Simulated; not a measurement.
**Rh: a line through an energy map**

How does the energy of Rh (P6_3/mmc, No. 194; 2 atoms in the cell) vary with lattice constant c, at lattice constant a (and b) = 2.752 Å?

This is Rh in the hcp structure; at room conditions it is fcc.

Method: DFT PBEsol, scalar-relativistic, plane waves, PAW.

17 further runs of the same task are left out: 17 set aside as unsound or not needed.

**1. Starting point**

It takes space group P6_3/mmc (No. 194, hexagonal). Conventional cell: a = 2.689 Å, b = 2.689 Å, c = 4.329 Å, α = 90.00°, β = 90.00°, γ = 120.00°. Rh (site symmetry -6m2) has 12 Rh at 2.66 to 2.69 Å as nearest neighbours.

Structure file:

```cif
data_structure
_symmetry_space_group_name_H-M 'P6_3/mmc'
_symmetry_Int_Tables_number 194
_cell_length_a 2.6888
_cell_length_b 2.6888
_cell_length_c 4.3294
_cell_angle_alpha 90.000
_cell_angle_beta 90.000
_cell_angle_gamma 120.000
_cell_volume 27.11
loop_
_atom_site_label
_atom_site_type_symbol
_atom_site_symmetry_multiplicity
_atom_site_Wyckoff_symbol
_atom_site_fract_x
_atom_site_fract_y
_atom_site_fract_z
_atom_site_occupancy
Rh1 Rh 2 c 0.66667 0.33333 0.75000 1
```

It goes back to an entry of the Materials Project, which need not be the stable form.

This cell was relaxed beforehand with the same method: volume 13.55 Å³/atom, gap on the mesh none (metal).

**2. What is varied**

The energy is mapped over the lattice constants a and c of the conventional cell.

First coordinate, lattice constant a (and b): 7 values from 2.501 to 2.877 Å. Second coordinate, lattice constant c: 7 values from 4.113 to 4.546 Å.

Nothing else is relaxed (symmetry fixes all fractional coordinates). Energies count from the relaxed crystal. Points are written as (first, second).

**3. The run at (2.752 Å, 4.113 Å)**

Input file input.yaml:

```yaml
crystal:
  lattice:
    - [2.7516, 0.0, 0.0]
    - [-1.3758, 2.3829555011, 0.0]
    - [0.0, 0.0, 4.1129]
  atoms:
    - { symbol: Rh, position: [0.6666666667, 0.3333333333, 0.75] }
    - { symbol: Rh, position: [0.3333333333, 0.6666666667, 0.25] }
basis:
  ecutwfc: 420
kpoints:
  mp_grid: { grid: [18, 18, 10] }
hamiltonian:
  xc: pbesol
  pseudopotentials: { kind: paw, paw: { folder: soft_1 } }
scf:
  occupations: { method: gaussian, width: 0.15 }
output:
  forces: true
  stress: true
  eigenvalues: true
```

Launch:

```sh
$ dft run input.yaml --threads 1 --pin off --max-ram 2048MiB --backend cpu --events-out ev --progress --plain --runs-dir out
```

Standard output, cut to the lines that bear on the results:

```text
Warning: <dir> the record states the generating functional pbe (its physics header spells it `PBE`), which answers neither for hamiltonian.xc's functional nor for the pbesol family's — results may be inconsistent (PPs are generated against a specific XC)
Warning: RAYON_NUM_THREADS=1 ignored (pool sized by the plan → 1); use --threads N
[...]
Pseudopotentials: kind: paw
Pseudopotential: Rh, paw, valence charge 17, recommended cutoff 420 eV (normal), <dir>
Functional definition: PBEsol
[...]
Crystal: 2 atoms, lattice volume = 26.968 Å³
Basis set: ecut = 420 eV, 523 PW (Γ), exchange–correlation on 40×40×60 points (8 copies of the dense FFT grid, shifted against one another)
Bands: 21, of which v1, the nominal top of the filled ones, is band 17 counted from 1 (16 counted from 0)
Symmetry: 24 space group operations
Space group: P63/mmc (ITA 194), of the structure as read, at distance tolerance 3.0e-5 Å
k-points: 222 of 3240
[...]
SCF iter   1: F=—  HF=-12678.534700 eV  |F-HF|=—  |Δ(HF+E_count)|=         —  Δρ=1.18e-1  dr2=3.53e0  ethr=3.10e-3  ⟨swp⟩=4.3  Hψ=17334  notcnv=0
[...]
SCF iter   6: F=-12677.422165 eV  HF=-12677.422165 eV  |F-HF|=5.40e-8  |Δ(HF+E_count)|=   3.29e-7  Δρ=2.56e-5  dr2=7.17e-8  ethr=2.94e-10  ⟨swp⟩=5.2  Hψ=20176  notcnv=0
[...]
SCF converged after 6 iterations
Free energy (F): -12677.422165 eV
[...]
E sigma→0 (E₀):  -12677.402026 eV
Entropy (-TS):   -0.040277 eV (-20.138 meV/atom)
Fermi energy:    22.961331 eV
[...]
--- Forces (eV/Å), atoms counted from 1 ---
  atom   1  Rh     0.00000000     0.00000000     0.00000000
  atom   2  Rh    -0.00000000    -0.00000000     0.00000000
[...]
--- Stress (GPa, compression-positive) ---
       -3.255014       0.000000       0.000000
        0.000000      -3.255014       0.000000
        0.000000       0.000000      18.426596
  P = ⅓ Tr σ = 3.9722 GPa (39.722 kbar)
--- Band table (eV; the first three rows and the last of 222) ---
  k-point 0: bands = ["-56.0310", "-55.8559", "-24.4319", "-23.6514", "-23.6514", "-23.4774", "-23.4774", "-23.4733", "14.6488", "16.4532", "19.7384", "19.7384", "20.3622", "20.3970", "20.3970", "20.4513", "20.4513", "23.0717", "23.0717", "24.4417", "32.8746"]
[...]
```

It took 9.8 s on 1 thread of Arm Neoverse N1, shared host; peak memory 0.35 GiB.

That is 48 meV/atom from the zero.

**4. Point (2.752 Å, 4.257 Å)**

Edit input.yaml of step 3 so:

```diff
@@ -4,3 +4,3 @@
     - [-1.3758, 2.3829555011, 0.0]
-    - [0.0, 0.0, 4.1129]
+    - [0.0, 0.0, 4.2572]
   atoms:
```

Launch:

```sh
$ dft run input.yaml --threads 1 --pin off --max-ram 2048MiB --backend cpu --events-out ev --progress --plain --runs-dir out
```

Standard output, cut to the lines that bear on the results:

```text
[...]
SCF converged after 7 iterations
Free energy (F): -12677.474268 eV
[...]
E sigma→0 (E₀):  -12677.455217 eV
Entropy (-TS):   -0.038101 eV (-19.050 meV/atom)
Fermi energy:    21.954076 eV
[...]
--- Forces (eV/Å), atoms counted from 1 ---
  atom   1  Rh    -0.00000000    -0.00000000    -0.00000000
  atom   2  Rh    -0.00000000     0.00000000     0.00000000
[...]
--- Stress (GPa, compression-positive) ---
      -10.654250      -0.000000      -0.000000
        0.000000     -10.654250      -0.000000
       -0.000000      -0.000000      -0.131415
  P = ⅓ Tr σ = -7.1466 GPa (-71.466 kbar)
--- Band table (eV; the first three rows and the last of 222) ---
  k-point 0: bands = ["-56.9214", "-56.7886", "-25.2202", "-24.5462", "-24.5462", "-24.4244", "-24.4154", "-24.4154", "13.9032", "15.7891", "18.9329", "18.9329", "19.2237", "19.5352", "19.5352", "19.7557", "19.7557", "22.0630", "22.0630", "23.0552", "31.0074"]
[...]
```

Run time: 10 s. Hardware: 1 thread of Arm Neoverse N1, shared host; peak memory 0.36 GiB.

That is 22 meV/atom from the zero.

**5. The run at (2.752 Å, 4.329 Å)**

Edit input.yaml of step 4 so:

```diff
@@ -4,3 +4,3 @@
     - [-1.3758, 2.3829555011, 0.0]
-    - [0.0, 0.0, 4.2572]
+    - [0.0, 0.0, 4.3293548531]
   atoms:
```

Launch:

```sh
$ dft run input.yaml --threads 1 --pin off --max-ram 2048MiB --backend cpu --events-out ev --progress --plain --runs-dir out
```

Standard output, cut to the lines that bear on the results:

```text
[...]
SCF converged after 7 iterations
Free energy (F): -12677.462086 eV
[...]
E sigma→0 (E₀):  -12677.443240 eV
Entropy (-TS):   -0.037692 eV (-18.846 meV/atom)
Fermi energy:    21.472555 eV
[...]
--- Forces (eV/Å), atoms counted from 1 ---
  atom   1  Rh     0.00000000    -0.00000000    -0.00000000
  atom   2  Rh     0.00000000     0.00000000     0.00000000
[...]
--- Stress (GPa, compression-positive) ---
      -13.472604       0.000000      -0.000000
        0.000000     -13.472604      -0.000000
       -0.000000      -0.000000      -7.959233
  P = ⅓ Tr σ = -11.6348 GPa (-116.348 kbar)
--- Band table (eV; the first three rows and the last of 222) ---
  k-point 0: bands = ["-57.3449", "-57.2295", "-25.5965", "-24.9728", "-24.9728", "-24.8729", "-24.8597", "-24.8597", "13.5524", "15.4639", "18.5452", "18.5452", "18.6896", "19.0981", "19.0981", "19.4464", "19.4464", "21.5856", "21.5856", "22.4129", "30.1208"]
[...]
```

Run time: 10 s. Hardware: 1 thread of Arm Neoverse N1, shared host; peak memory 0.36 GiB.

That is 28 meV/atom from the zero.

**6. Point (2.752 Å, 4.402 Å)**

Edit input.yaml of step 5 so:

```diff
@@ -4,3 +4,3 @@
     - [-1.3758, 2.3829555011, 0.0]
-    - [0.0, 0.0, 4.3293548531]
+    - [0.0, 0.0, 4.4015]
   atoms:
```

Launch:

```sh
$ dft run input.yaml --threads 1 --pin off --max-ram 2048MiB --backend cpu --events-out ev --progress --plain --runs-dir out
```

Standard output, cut to the lines that bear on the results:

```text
[...]
SCF converged after 7 iterations
Free energy (F): -12677.428308 eV
[...]
E sigma→0 (E₀):  -12677.408992 eV
Entropy (-TS):   -0.038632 eV (-19.316 meV/atom)
Fermi energy:    21.004840 eV
[...]
--- Forces (eV/Å), atoms counted from 1 ---
  atom   1  Rh     0.00000000    -0.00000000     0.00000000
  atom   2  Rh    -0.00000000     0.00000000     0.00000000
[...]
--- Stress (GPa, compression-positive) ---
      -15.879715      -0.000000       0.000000
        0.000000     -15.879715       0.000000
        0.000000       0.000000     -14.725253
  P = ⅓ Tr σ = -15.4949 GPa (-154.949 kbar)
--- Band table (eV; the first three rows and the last of 222) ---
  k-point 0: bands = ["-57.7543", "-57.6541", "-25.9610", "-25.3862", "-25.3862", "-25.3038", "-25.2883", "-25.2883", "13.2153", "15.1431", "18.1671", "18.1671", "18.1781", "18.6743", "18.6743", "19.1445", "19.1445", "21.1257", "21.1257", "21.8026", "29.2646"]
[...]
```

Run time: 10 s. Hardware: 1 thread of Arm Neoverse N1, shared host; peak memory 0.36 GiB.

On the map this point reads 45 meV/atom.

**7. The run at (2.752 Å, 4.474 Å)**

Edit input.yaml of step 6 so:

```diff
@@ -4,3 +4,3 @@
     - [-1.3758, 2.3829555011, 0.0]
-    - [0.0, 0.0, 4.4015]
+    - [0.0, 0.0, 4.4737]
   atoms:
@@ -21 +21,5 @@
   eigenvalues: true
+  write_density: true
+  write_potential: true
+  elf: true
+  volumetric_format: npy
```

Launch:

```sh
$ dft run input.yaml --threads 1 --pin off --max-ram 2048MiB --backend cpu --events-out ev --progress --plain --runs-dir out
```

Standard output:

```text
Warning: <dir> the record states the generating functional pbe (its physics header spells it `PBE`), which answers neither for hamiltonian.xc's functional nor for the pbesol family's — results may be inconsistent (PPs are generated against a specific XC)
Warning: RAYON_NUM_THREADS=1 ignored (pool sized by the plan → 1); use --threads N
Engine: dft, aarch64-unknown-linux-gnu
[... 3 set-up lines as earlier in the session ...]
  exchange = pbesol_x
  correlation = pbesol_c
Crystal: 2 atoms, lattice volume = 29.334 Å³
Basis set: ecut = 420 eV, 573 PW (Γ), exchange–correlation on 40×40×60 points (8 copies of the dense FFT grid, shifted against one another)
Bands: 21, of which v1, the nominal top of the filled ones, is band 17 counted from 1 (16 counted from 0)
[... 1 set-up line as earlier in the session ...]
Space group: P63/mmc (ITA 194), of the structure as read, at distance tolerance 3.1e-5 Å
k-points: 222 of 3240
Non-local potential: Rh, projectors of the file, l = 0: 3, l = 1: 2, l = 2: 2, l = 3: 1
PAW form: soft (Blöchl's): semilocal exchange-correlation on the pseudo side does not see the compensation charge
PAW frozen core: Rh, regenerated for the run's functional, and the local potential with it (the file was generated under x = pbe(κ = 0.804, μ = 0.2195149727645171), c = pbe(β = 0.06672455060314922))
PAW one-centre angular grid: Rh, 590 points (default); XC on 64 Gauss nodes
Initial density: superposition of atomic densities (chi_scale 0.1, normalization cell)
Initial wavefunctions: pseudopotential atomic-orbital guess
Functional: x = pbesol(κ = 0.804, μ = 0.12345679012345678), c = pbesol(β = 0.046)
SCF iter   1: F=—  HF=-12678.576829 eV  |F-HF|=—  |Δ(HF+E_count)|=         —  Δρ=1.16e-1  dr2=3.98e0  ethr=3.10e-3  ⟨swp⟩=4.4  Hψ=17320  notcnv=0
preconditioner: auto → none  [metal: Δε(μ)=0.007 eV  Ē_g=7.093 eV  σ=0.150 eV  W_gap=0.03  n_scr=8 (ndim 8)  ℏωp=29.1 eV  f_vac=0.000  D(μ)=3.13/eV (n_scr^D=36)  sad-step TF]
SCF iter   2: F=—  HF=-12677.694217 eV  |F-HF|=—  |Δ(HF+E_count)|=   8.83e-1  Δρ=6.09e-2  dr2=1.10e0  ethr=3.10e-3  ⟨swp⟩=2.4  Hψ=9114  notcnv=0
SCF iter   3: F=—  HF=-12677.376265 eV  |F-HF|=—  |Δ(HF+E_count)|=   3.18e-1  Δρ=4.20e-3  dr2=3.04e-3  ethr=3.10e-3  ⟨swp⟩=2.0  Hψ=7440  notcnv=0
SCF iter   4: F=—  HF=-12677.376133 eV  |F-HF|=—  |Δ(HF+E_count)|=   1.32e-4  Δρ=4.27e-4  dr2=1.52e-5  ethr=8.94e-6  ⟨swp⟩=2.3  Hψ=8946  notcnv=0
SCF iter   5: F=—  HF=-12677.376164 eV  |F-HF|=—  |Δ(HF+E_count)|=   3.07e-5  Δρ=2.15e-4  dr2=6.65e-6  ethr=4.47e-8  ⟨swp⟩=2.0  Hψ=8464  notcnv=0
SCF iter   6: F=—  HF=-12677.376162 eV  |F-HF|=—  |Δ(HF+E_count)|=   2.30e-6  Δρ=3.35e-5  dr2=1.84e-7  ethr=1.96e-8  ⟨swp⟩=2.6  Hψ=8309  notcnv=0
SCF iter   7: F=-12677.376162 eV  HF=-12677.376162 eV  |F-HF|=7.55e-10  |Δ(HF+E_count)|=   3.81e-8  Δρ=3.03e-6  dr2=1.03e-9  ethr=2.94e-10  ⟨swp⟩=7.0  Hψ=25877  notcnv=0
the search or the solves at the SCF's close seem to have found levels that the self-consistency loop had missed (the run counts 1). By its estimate they hold under 1e-12 electrons; where the run keeps them, the occupations were computed again with them
SCF 1 converged in 7 iterations: F = -12677.376162 eV  dr2 = 1.03e-9
SCF converged after 7 iterations
Free energy (F): -12677.376162 eV
Harris-Foulkes:  -12677.376162 eV  (|F-HF|=7.55e-10)
Internal energy: -12677.335725 eV  (E = F + TS)
E sigma→0 (E₀):  -12677.355943 eV
Entropy (-TS):   -0.040437 eV (-20.218 meV/atom)
Fermi energy:    20.550045 eV
--- Per-component energies (eV) ---
  E_band       = -227.079343
  E_kinetic    = 1069.153829
  E_local      = -3100.712663  (includes V_loc(G=0)·N_el)
  E_nonlocal   = 600.437341
  E_hartree    = 1142.303428
  E_xc         = -399.289970
  E_vxc        = -502.710011  (∫ρ·V_xc dr)
  E_paw        = -7079.676810  (= ΣΔE_a)
  E_vpaw       = -577.856241  (= ΣTr[D̂ρ^β])
  E_aug_tail   = 0.000274  (compensation charges beyond the density's cutoff)
  E_ewald      = -4910.103555
  E_core_change = 0.552401  (= ΣΔE_core)
  E_smearing   = -0.040437  (= −TS)
  E_closure    = -0.000000  (closes the sum)
  Σ components = -12677.376162   (vs F -12677.376162, Δ=0.00e0)
--- Forces (eV/Å), atoms counted from 1 ---
  atom   1  Rh    -0.00000000    -0.00000000     0.00000000
  atom   2  Rh    -0.00000000     0.00000000     0.00000000
  max |Σ_I F_I| component: 1.85e-17 eV/Å
--- Stress (GPa, compression-positive) ---
      -18.003067       0.000000       0.000000
        0.000000     -18.003067       0.000000
        0.000000       0.000000     -20.398456
  P = ⅓ Tr σ = -18.8015 GPa (-188.015 kbar)
--- Band table (eV; the first three rows and the last of 222) ---
  k-point 0: bands = ["-58.1506", "-58.0636", "-26.3138", "-25.7874", "-25.7874", "-25.7176", "-25.7027", "-25.7027", "12.8907", "14.8266", "17.6878", "17.7975", "17.7975", "18.2625", "18.2625", "18.8496", "18.8496", "20.6823", "20.6823", "21.2217", "28.4372"]
  k-point 1: bands = ["-58.1485", "-58.0657", "-26.2996", "-25.7853", "-25.7853", "-25.7326", "-25.7048", "-25.7048", "12.9864", "14.8486", "17.6517", "17.7577", "17.7577", "18.2208", "18.2208", "18.9499", "18.9499", "20.6760", "20.6760", "20.8419", "28.9436"]
  k-point 2: bands = ["-58.1423", "-58.0719", "-26.2583", "-25.7793", "-25.7793", "-25.7760", "-25.7108", "-25.7108", "13.2645", "14.9033", "17.5564", "17.6834", "17.6834", "18.1101", "18.1101", "19.1993", "19.1993", "19.9554", "20.6438", "20.6438", "30.2110"]
  k-point 221: bands = ["-58.0445", "-58.0445", "-26.1811", "-26.1811", "-26.0544", "-26.0544", "-25.8238", "-25.8238", "16.1275", "16.1275", "16.6312", "16.6312", "17.6670", "17.6670", "18.8651", "18.8651", "20.7450", "20.7450", "27.6411", "27.6411", "29.6254"]
```

Wall time 14 s (1 thread of Arm Neoverse N1, shared host); peak memory 0.37 GiB.

Density in a lattice plane of the grid's cell (edges 2.75 and 4.47 Å, at 0.333 of the third edge), which holds Rh.

Ten even steps from ' ' (0.23 e/Å³) to '@' (13.93 e/Å³):
```
                            
              ..::::::..    
            ..::==++++==::  
            ::==##%%%%**--..
            ::++%%@@@@##==..
            ::==##%%%%**--..
            ..::==++++==::  
              ..::::::..    
                            
                            
                            
                            
                            
    ....                    
    ....                    
    ....                    
                            
                            
                            
                            
```
Columns run along the first of these edges and rows up along the second, over one cell in 14 and 20 even steps from the bottom left corner. Atoms in the plane (fractional): Rh at (0.67, 0.75).

ELF in the same plane.

Ten even steps from '0' (0.20) to '9' (0.76):
```
00000001222110
00000024565531
10000146788763
20100268999875
20101368999975
20100368999875
10000146888763
00000024566531
00000001222110
00000000000000
00000000000010
00000000111100
11221100011000
23333100011000
23443200000001
23333100011000
11221100011000
00000000111100
00000011000010
00000000000000
```
Columns run along the first of these edges and rows up along the second, over one cell in 14 and 20 even steps from the bottom left corner. Atoms in the plane (fractional): Rh at (0.67, 0.75).

Both are smooth fields of the valence electrons: close to the nuclei they are not physical.

On the map this point reads 71 meV/atom.

**8. Grid point (2.752 Å, 4.546 Å)**

Edit input.yaml of step 7 so:

```diff
@@ -4,3 +4,3 @@
     - [-1.3758, 2.3829555011, 0.0]
-    - [0.0, 0.0, 4.4737]
+    - [0.0, 0.0, 4.5458]
   atoms:
@@ -21,5 +21 @@
   eigenvalues: true
-  write_density: true
-  write_potential: true
-  elf: true
-  volumetric_format: npy
```

Launch:

```sh
$ dft run input.yaml --threads 1 --pin off --max-ram 2048MiB --backend cpu --events-out ev --progress --plain --runs-dir out
```

Standard output, cut to the lines that bear on the results:

```text
Warning: <dir> the record states the generating functional pbe (its physics header spells it `PBE`), which answers neither for hamiltonian.xc's functional nor for the pbesol family's — results may be inconsistent (PPs are generated against a specific XC)
Warning: RAYON_NUM_THREADS=1 ignored (pool sized by the plan → 1); use --threads N
[...]
[... 3 set-up lines as earlier in the session ...]
[...]
Crystal: 2 atoms, lattice volume = 29.807 Å³
Basis set: ecut = 420 eV, 573 PW (Γ), exchange–correlation on 40×40×64 points (8 copies of the dense FFT grid, shifted against one another)
Bands: 21, of which v1, the nominal top of the filled ones, is band 17 counted from 1 (16 counted from 0)
[... 2 set-up lines as earlier in the session ...]
k-points: 222 of 3240
[...]
SCF iter   1: F=—  HF=-12678.514496 eV  |F-HF|=—  |Δ(HF+E_count)|=         —  Δρ=1.16e-1  dr2=4.04e0  ethr=3.10e-3  ⟨swp⟩=4.4  Hψ=17338  notcnv=0
[...]
SCF iter   7: F=-12677.308830 eV  HF=-12677.308830 eV  |F-HF|=2.20e-8  |Δ(HF+E_count)|=   9.62e-8  Δρ=1.92e-5  dr2=6.97e-8  ethr=2.94e-10  ⟨swp⟩=4.7  Hψ=17416  notcnv=0
the search or the solves at the SCF's close seem to have found levels that the self-consistency loop had missed (the run counts 1). By its estimate they hold under 1e-12 electrons; where the run keeps them, the occupations were computed again with them
[...]
SCF converged after 7 iterations
Free energy (F): -12677.308830 eV
[...]
E sigma→0 (E₀):  -12677.287701 eV
Entropy (-TS):   -0.042257 eV (-21.129 meV/atom)
Fermi energy:    20.109015 eV
[...]
--- Forces (eV/Å), atoms counted from 1 ---
  atom   1  Rh     0.00000000    -0.00000000    -0.00000000
  atom   2  Rh     0.00000000     0.00000000     0.00000000
[...]
--- Stress (GPa, compression-positive) ---
      -19.886935       0.000000      -0.000000
       -0.000000     -19.886935      -0.000000
       -0.000000      -0.000000     -25.090558
  P = ⅓ Tr σ = -21.6215 GPa (-216.215 kbar)
--- Band table (eV; the first three rows and the last of 222) ---
[... band rows left out ...]
[...]
```

Wall time 14 s (1 thread of Arm Neoverse N1, shared host); peak memory 0.37 GiB.

That is 105 meV/atom from the zero.

**9. The line in numbers**

| lattice constant c (Å) | step | energy (meV/atom) | slope (meV/atom per Å) | pressure (GPa) |
| --- | --- | --- | --- | --- |
| 4.113 | 3 | 48 | −377 | 4.0 |
| 4.185 | – | 28 | −177 | −2.0 |
| 4.257 | 4 | 22 | 3 | −7.1 |
| 4.329 | 5 | 28 | 163 | −11.6 |
| 4.402 | 6 | 45 | 301 | −15.5 |
| 4.474 | 7 | 71 | 417 | −18.8 |
| 4.546 | 8 | 105 | 513 | −21.6 |

Energies count from the relaxed crystal. Rows without a step come from runs not printed here or follow by symmetry. Slopes come from the forces (and the stress, where the cell changes), not from differences of energies.

In words: The lowest point of the line is at 4.257 Å, 22 meV/atom from the zero. A fit to energies and slopes at the lowest point and its two neighbours puts the minimum at 4.2561 Å, with a curvature of about 2400 meV/atom per Å². The highest point computed, at 4.546 Å, lies 83 meV/atom above the lowest. This is one cut through a surface in two coordinates; the map's lowest point lies off it.
